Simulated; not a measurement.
# Ta: energy landscapes

This session takes Ta and sets out to get the zone-centre phonons, freeze in mode 4 at growing amplitude and trace the energy along mode 6.

Method: DFT PBEsol, scalar-relativistic, plane waves, PAW.

3 further runs of the same task are left out: 3 set aside as unsound or not needed. Runs told in other sessions of the task aren't counted.

## (1) The system as given

Symmetry: Fm-3m, No. 225, cubic system. Conventional cell: a = 4.176 Å, b = 4.176 Å, c = 4.176 Å, α = 90.00°, β = 90.00°, γ = 90.00°. Ta (site symmetry m-3m) is surrounded by 12 Ta at 2.95 Å.

Coordinates:

```cif
data_structure
_symmetry_space_group_name_H-M 'P 1'
_symmetry_Int_Tables_number 1
_cell_length_a 2.9526
_cell_length_b 2.9526
_cell_length_c 5.1140
_cell_angle_alpha 73.221
_cell_angle_beta 73.221
_cell_angle_gamma 60.000
_cell_volume 36.40
loop_
_atom_site_label
_atom_site_type_symbol
_atom_site_fract_x
_atom_site_fract_y
_atom_site_fract_z
_atom_site_occupancy
Ta1 Ta 0.50000 0.50000 0.50000 1
Ta2 Ta 0.00000 0.00000 0.00000 1
```

It is built from the cell relaxed beforehand with the same method (18.20 Å³/atom).

## (2) The undisturbed cell

Contents of input.yaml:

```yaml
crystal:
  lattice:
    - [0.0, -2.0877952336, -2.0877952336]
    - [-2.0877952336, 0.0, -2.0877952336]
    - [2.0877952336, 2.0877952336, -4.1755904672]
  atoms:
    - { symbol: Ta, position: [0.5, 0.5, 0.5] }
    - { symbol: Ta, position: [0.0, 0.0, 0.0] }
basis:
  ecutwfc: 420
kpoints:
  mp_grid: { grid: [24, 24, 24] }
hamiltonian:
  xc: pbesol
scf:
  occupations: { method: gaussian, width: 0.15 }
output:
  forces: true
  stress: true
  eigenvalues: true
```

The run is started by

```bash
> dft run input.yaml --threads 2 --pin off --max-ram 5120MiB --backend cpu --events-out ev --progress --plain --runs-dir out
```

Log, shortened:

```text
Warning: RAYON_NUM_THREADS=2 ignored (pool sized by the plan → 2); use --threads N
[...]
Pseudopotentials: kind: paw
Pseudopotential: Ta, paw, valence charge 13, recommended cutoff 420 eV (normal), Ta.paw
Functional definition: PBEsol
[...]
Crystal: 2 atoms, lattice volume = 36.402 Å³
Basis set: ecut = 420 eV, 683 PW (Γ), exchange–correlation on 40×40×72 points (8 copies of the dense FFT grid, shifted against one another)
Bands: 17, of which v1, the nominal top of the filled ones, is band 13 counted from 1 (12 counted from 0)
Symmetry: 24 space group operations
Space group: Fm-3m (ITA 225), of the structure as read, at distance tolerance 3.3e-5 Å
k-points: 1313 of 13824
[...]
SCF iter   1: F=—  HF=-19612.479988 eV  |F-HF|=—  |Δ(HF+E_count)|=         —  Δρ=2.60e-3  dr2=9.36e-4  ethr=1.77e-3  ⟨swp⟩=5.1  Hψ=97811  notcnv=0
[...]
SCF iter   6: F=-19612.480081 eV  HF=-19612.480081 eV  |F-HF|=5.13e-9  |Δ(HF+E_count)|=   2.11e-9  Δρ=7.40e-6  dr2=7.23e-9  ethr=4.03e-11  ⟨swp⟩=2.7  Hψ=68132  notcnv=0
[...]
SCF converged after 6 iterations
Free energy (F): -19612.480081 eV
[...]
E sigma→0 (E₀):  -19612.466742 eV
Entropy (-TS):   -0.026679 eV (-13.340 meV/atom)
Fermi energy:    18.629661 eV
[...]
--- Forces (eV/Å), atoms counted from 1 ---
  atom   1  Ta    -0.00000000     0.00000000    -0.00000000
  atom   2  Ta    -0.00000000     0.00000000    -0.00000000
[...]
--- Stress (GPa, compression-positive) ---
        0.142736       0.003459      -0.003459
        0.003459       0.142736      -0.003459
       -0.003459      -0.003459       0.142736
  P = ⅓ Tr σ = 0.1427 GPa (1.427 kbar)
--- Band table (eV; the first three rows and the last of 1313) ---
  k-point 0: bands = ["-48.8325", "-48.7300", "-15.9323", "-14.9451", "-14.9451", "-14.7952", "-14.7949", "-14.7949", "10.3767", "13.8778", "18.8061", "18.8061", "19.0528", "19.0529", "19.0529", "19.4387", "22.1743"]
[...]
```

Run time: 39 s. Hardware: 2 threads of AMD EPYC, shared host; peak memory 0.93 GiB.

The cell is repeated 2 times, 2 atoms in all. The reference gives a free energy of -19612.4801 eV, pressure 0.14 GPa, largest force 0.000 eV/Å and gap on the mesh none (metal).

## (3) Harmonic modes of this cell

Edit input.yaml of step 2 so:

```diff
@@ -17,4 +17,8 @@
 output:
-  forces: true
-  stress: true
   eigenvalues: true
+phonons:
+  method: fd
+  supercell: [1, 1, 1]
+  amplitude: 0.02
+  eigenvectors: true
+  dielectric: false
```

The run is started by

```bash
> dft run input.yaml --threads 2 --pin off --max-ram 5120MiB --backend cpu --events-out ev --progress --plain --runs-dir out
```

Log, shortened:

```text
Warning: RAYON_NUM_THREADS=2 ignored (pool sized by the plan → 2); use --threads N
[...]
[... 3 set-up lines as earlier in the session ...]
[...]
Crystal: 2 atoms, lattice volume = 36.402 Å³
Basis set: ecut = 420 eV, 683 PW (Γ), exchange–correlation on 40×40×72 points (8 copies of the dense FFT grid, shifted against one another)
Bands: 17, of which v1, the nominal top of the filled ones, is band 13 counted from 1 (12 counted from 0)
[... 1 set-up line as earlier in the session ...]
k-points: 1313 of 13824
[...]
SCF iter   1: F=—  HF=-19612.479988 eV  |F-HF|=—  |Δ(HF+E_count)|=         —  Δρ=2.60e-3  dr2=9.36e-4  ethr=1.77e-3  ⟨swp⟩=5.1  Hψ=97811  notcnv=0
[...]
Symmetry: 2 space group operations
[...]
  atom   2  Ta    -0.00000000     0.00000000    -0.00000000
[...]
--- Band table (eV; the first three rows and the last of 1313) ---
  k-point 0: bands = ["-48.8324", "-48.7300", "-15.9322", "-14.9451", "-14.9451", "-14.7952", "-14.7948", "-14.7948", "10.3767", "13.8778", "18.8061", "18.8061", "19.0528", "19.0530", "19.0530", "19.4387", "22.1743"]
[...]
--- Phonons: 1 displaced member + reference (amplitude 0.02 Å, Σ member SCF iterations 7) ---
  symmetry images taken by strict's conditions (phonons.symmetry_images: auto; settled by no image being taken that strict refuses)
  ASR residual: 2.424e-6 → 0.000e0 eV/Å²; symmetrization residual: 1.776e-15 eV/Å²
  largest component of a force at the reference: 1.3e-29 eV/Å
  ASR residual per site (eV/Å²): 2.42e-6 2.42e-6
  Γ frequencies (cm⁻¹): 0.00 0.00 0.00 36.12 36.12 191.78
  density of states and harmonic sums: on the 24×24×13 q-mesh, interpolated from the force constants of a 1×1×1 supercell (no non-analytic term)
  largest difference from the sums on the solved wave vectors: F 8.30e-1 eV, S 1.09e-3 and C_V 2.58e-4 eV/K
[...]
```

Run time: 4.9 min. Hardware: 2 threads of AMD EPYC, shared host; peak memory 2.6 GiB.

Wavenumbers in cm⁻¹, from the file of eigenvectors (i: imaginary; no LO–TO term): 1: 0, 2: 0, 3: 0, 4: 36, 5: 36, 6: 192. The cell doubles the primitive one, so its zone centre also holds the primitive cell's point q = (0, 0, 1/2). Three modes near zero are the rigid translations.

## (4) Setting up a frozen normal mode

Mode 4 of the phonon run on this cell, counted from the lowest, is frozen in: each atom moves by x times its row below, so x is the largest displacement.

```
atom      ux      uy      uz
 Ta1  -0.408  -0.408  -0.817
 Ta2   0.408   0.408   0.817
```

## (5) Point x = -0.400 Å

Contents of input.yaml:

```yaml
crystal:
  lattice:
    - [0.0, -2.0877952336, -2.0877952336]
    - [-2.0877952336, 0.0, -2.0877952336]
    - [2.0877952336, 2.0877952336, -4.1755904672]
  atoms:
    - { symbol: Ta, position: [0.4217838447, 0.4217838447, 0.5] }
    - { symbol: Ta, position: [0.0782161553, 0.0782161553, 0.0] }
basis:
  ecutwfc: 420
kpoints:
  mp_grid: { grid: [24, 24, 24] }
hamiltonian:
  xc: pbesol
scf:
  occupations: { method: gaussian, width: 0.15 }
output:
  forces: true
  stress: true
  eigenvalues: true
```

The run is started by

```bash
> dft run input.yaml --threads 2 --pin off --max-ram 5120MiB --backend cpu --events-out ev --progress --plain --runs-dir out
```

Log, shortened:

```text
Warning: RAYON_NUM_THREADS=2 ignored (pool sized by the plan → 2); use --threads N
[...]
[... 3 set-up lines as earlier in the session ...]
[...]
Crystal: 2 atoms, lattice volume = 36.402 Å³
Basis set: ecut = 420 eV, 683 PW (Γ), exchange–correlation on 40×40×72 points (8 copies of the dense FFT grid, shifted against one another)
Bands: 17, of which v1, the nominal top of the filled ones, is band 13 counted from 1 (12 counted from 0)
Symmetry: 4 space group operations
Space group: C2/m (ITA 12), of the structure as read, at distance tolerance 3.3e-5 Å
k-points: 3614 of 13824
[...]
SCF iter   1: F=—  HF=-19612.488633 eV  |F-HF|=—  |Δ(HF+E_count)|=         —  Δρ=6.22e-3  dr2=7.42e-3  ethr=1.77e-3  ⟨swp⟩=5.1  Hψ=269144  notcnv=0
[...]
the search or the solves at the SCF's close seem to have found levels that the self-consistency loop had missed (the run counts 2). By its estimate they hold under 1e-12 electrons; where the run keeps them, the occupations were computed again with them
[...]
SCF converged after 7 iterations
Free energy (F): -19612.487127 eV
[...]
E sigma→0 (E₀):  -19612.477117 eV
Entropy (-TS):   -0.020020 eV (-10.010 meV/atom)
Fermi energy:    18.624785 eV
[...]
--- Forces (eV/Å), atoms counted from 1 ---
  atom   1  Ta    -0.58895631    -0.58895631     0.12699295
  atom   2  Ta     0.58895631     0.58895631    -0.12699295
[...]
--- Stress (GPa, compression-positive) ---
        2.892258       6.425798      -0.525221
        6.425798       2.892258      -0.525221
       -0.525228      -0.525228      -6.798591
  P = ⅓ Tr σ = -0.3380 GPa (-3.380 kbar)
--- Band table (eV; the first three rows and the last of 3614) ---
  k-point 0: bands = ["-48.8407", "-48.6818", "-16.2211", "-14.9143", "-14.8808", "-14.8330", "-14.8304", "-14.5496", "10.4219", "14.1393", "17.7189", "19.0920", "19.2846", "19.5018", "19.5086", "19.6919", "21.7511"]
[...]
```

Wall time 3.1 min (2 threads of AMD EPYC, shared host); peak memory 2 GiB.

## (6) At x = 0.300 Å

Edit input.yaml of step 5 so:

```diff
@@ -6,4 +6,4 @@
   atoms:
-    - { symbol: Ta, position: [0.4217838447, 0.4217838447, 0.5] }
-    - { symbol: Ta, position: [0.0782161553, 0.0782161553, 0.0] }
+    - { symbol: Ta, position: [0.5586621165, 0.5586621165, 0.5] }
+    - { symbol: Ta, position: [-0.0586621165, -0.0586621165, 0.0] }
 basis:
```

The run is started by

```bash
> dft run input.yaml --threads 2 --pin off --max-ram 5120MiB --backend cpu --events-out ev --progress --plain --runs-dir out
```

Log, shortened:

```text
Warning: RAYON_NUM_THREADS=2 ignored (pool sized by the plan → 2); use --threads N
[...]
[... 3 set-up lines as earlier in the session ...]
[...]
Crystal: 2 atoms, lattice volume = 36.402 Å³
Basis set: ecut = 420 eV, 683 PW (Γ), exchange–correlation on 40×40×72 points (8 copies of the dense FFT grid, shifted against one another)
Bands: 17, of which v1, the nominal top of the filled ones, is band 13 counted from 1 (12 counted from 0)
[... 2 set-up lines as earlier in the session ...]
k-points: 3614 of 13824
[...]
SCF iter   1: F=—  HF=-19612.510172 eV  |F-HF|=—  |Δ(HF+E_count)|=         —  Δρ=5.43e-3  dr2=5.05e-3  ethr=1.77e-3  ⟨swp⟩=5.1  Hψ=267549  notcnv=0
[...]
SCF iter   7: F=-19612.509325 eV  HF=-19612.509325 eV  |F-HF|=1.64e-8  |Δ(HF+E_count)|=   1.16e-7  Δρ=5.57e-6  dr2=2.03e-8  ethr=3.85e-10  ⟨swp⟩=4.8  Hψ=218759  notcnv=0
[...]
SCF converged after 7 iterations
Free energy (F): -19612.509325 eV
[...]
E sigma→0 (E₀):  -19612.498399 eV
Entropy (-TS):   -0.021851 eV (-10.925 meV/atom)
Fermi energy:    18.594241 eV
[...]
--- Forces (eV/Å), atoms counted from 1 ---
  atom   1  Ta     0.16383366     0.16383366    -0.28522201
  atom   2  Ta    -0.16383366    -0.16383366     0.28522201
[...]
--- Stress (GPa, compression-positive) ---
        1.687741       5.338902      -1.709254
        5.338902       1.687741      -1.709254
       -1.709256      -1.709256      -4.965614
  P = ⅓ Tr σ = -0.5300 GPa (-5.300 kbar)
--- Band table (eV; the first three rows and the last of 3614) ---
  k-point 0: bands = ["-48.8307", "-48.6946", "-16.1053", "-14.9204", "-14.8733", "-14.8447", "-14.8050", "-14.6431", "10.4053", "14.0414", "18.2337", "18.9656", "19.2950", "19.3240", "19.3620", "19.6952", "21.8521"]
[...]
```

Run time: 2.4 min. Hardware: 2 threads of AMD EPYC, shared host; peak memory 2 GiB.

## (7) Point x = -0.200 Å

Edit input.yaml of step 6 so:

```diff
@@ -6,4 +6,4 @@
   atoms:
-    - { symbol: Ta, position: [0.5586621165, 0.5586621165, 0.5] }
-    - { symbol: Ta, position: [-0.0586621165, -0.0586621165, 0.0] }
+    - { symbol: Ta, position: [0.4608919224, 0.4608919224, 0.5] }
+    - { symbol: Ta, position: [0.0391080776, 0.0391080776, 0.0] }
 basis:
```

The run is started by

```bash
> dft run input.yaml --threads 2 --pin off --max-ram 5120MiB --backend cpu --events-out ev --progress --plain --runs-dir out
```

Log, shortened:

```text
Warning: RAYON_NUM_THREADS=2 ignored (pool sized by the plan → 2); use --threads N
[...]
[... 3 set-up lines as earlier in the session ...]
[...]
Crystal: 2 atoms, lattice volume = 36.402 Å³
Basis set: ecut = 420 eV, 683 PW (Γ), exchange–correlation on 40×40×72 points (8 copies of the dense FFT grid, shifted against one another)
Bands: 17, of which v1, the nominal top of the filled ones, is band 13 counted from 1 (12 counted from 0)
[... 2 set-up lines as earlier in the session ...]
k-points: 3614 of 13824
[...]
SCF iter   1: F=—  HF=-19612.479156 eV  |F-HF|=—  |Δ(HF+E_count)|=         —  Δρ=4.09e-3  dr2=2.78e-3  ethr=1.77e-3  ⟨swp⟩=5.1  Hψ=267764  notcnv=0
[...]
SCF iter   6: F=-19612.478890 eV  HF=-19612.478890 eV  |F-HF|=2.71e-8  |Δ(HF+E_count)|=   7.63e-7  Δρ=1.78e-5  dr2=5.11e-8  ethr=3.85e-10  ⟨swp⟩=3.0  Hψ=255743  notcnv=0
[...]
SCF converged after 6 iterations
Free energy (F): -19612.478890 eV
[...]
E sigma→0 (E₀):  -19612.466030 eV
Entropy (-TS):   -0.025721 eV (-12.860 meV/atom)
Fermi energy:    18.605817 eV
[...]
--- Forces (eV/Å), atoms counted from 1 ---
  atom   1  Ta    -0.01568355    -0.01568355     0.16303041
  atom   2  Ta     0.01568355     0.01568355    -0.16303041
[...]
--- Stress (GPa, compression-positive) ---
        1.429550       3.936738      -1.833198
        3.936738       1.429550      -1.833198
       -1.833195      -1.833195      -3.417049
  P = ⅓ Tr σ = -0.1860 GPa (-1.860 kbar)
--- Band table (eV; the first three rows and the last of 3614) ---
  k-point 0: bands = ["-48.8294", "-48.7114", "-16.0167", "-14.9260", "-14.9129", "-14.8209", "-14.7899", "-14.7261", "10.3906", "13.9601", "18.6765", "18.8786", "19.0757", "19.2051", "19.2473", "19.5693", "21.9245"]
[...]
```

Run time: 2.4 min. Hardware: 2 threads of AMD EPYC, shared host; peak memory 2 GiB.

[end of part 1 of 2]
